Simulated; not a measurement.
# Se in [Ar] 3d10 4s2 4p4: an all-electron calculation

What are the levels of neutral selenium, how large are its shells, and how does its energy divide?

The numbers are computed with a radial shooting solver on a logarithmic mesh, Libxc functionals (scalar-relativistic Kohn-Sham, PBE, spin-polarised, spherical densities, finite nucleus; open shells are filled with parallel spins first), except any that are marked as measured or tabulated.

## (1) The system

| Property | Result |
| --- | --- |
| element | selenium (Z = 34) |
| charge | 0 |
| electrons | 34 |
| configuration | [Ar] 3d10 4s2 4p4 |
| nuclear rms radius | 4.14 fm |

Outer shells as boxes (Hund's rule):

Se
```
[Ar] core
3d [↑↓][↑↓][↑↓][↑↓][↑↓]
4s [↑↓]
4p [↑↓][↑ ][↑ ]
```

## (2) The calculation

Settings of this run:

```text
Z 34
configuration [Ar] 3d10 4s2 4p4 5s0 4d0
relativity scalar-relativistic
functional pbe,pbe
spin polarised
nucleus finite rms 4.14 fm
c 137.035999084
```

What does the calculation give?

**Answer**, as computed:

```
                        quantity                     value
                    total energy       -2429.97348 hartree
exchange-correlation share of it                    3.61 %
                            −T/E                    1.0204
          highest occupied level        4p down, -5.605 eV
    most extended occupied level  4p down, <r> = 2.34 bohr
 radius at density 0.001 e/bohr³                 4.27 bohr
    maxima of the radial density                         3
         ionisation energy, NIST           9.752 (exp.) eV
```

The radial density shows 3 maxima for 4 occupied principal shells; where shells overlap, one shows as a shoulder or not at all. −T/E is 1.020: with relativity the kinetic term as defined here no longer equals −E. Minus the highest eigenvalue, 5.605 eV, is 57 % of the tabulated ionisation energy (9.752 eV); the potential of a semilocal functional falls off too fast, so its top eigenvalue is too shallow. Open shells are spherical and high-spin; term and fine-structure splittings are not resolved.

**Sources of the measured values.**

NIST reports: ionisation energy of Se 9.75237 eV.

Time and hardware: the run behind this needed 0.24 s (wall time) on one thread (processor not recorded).
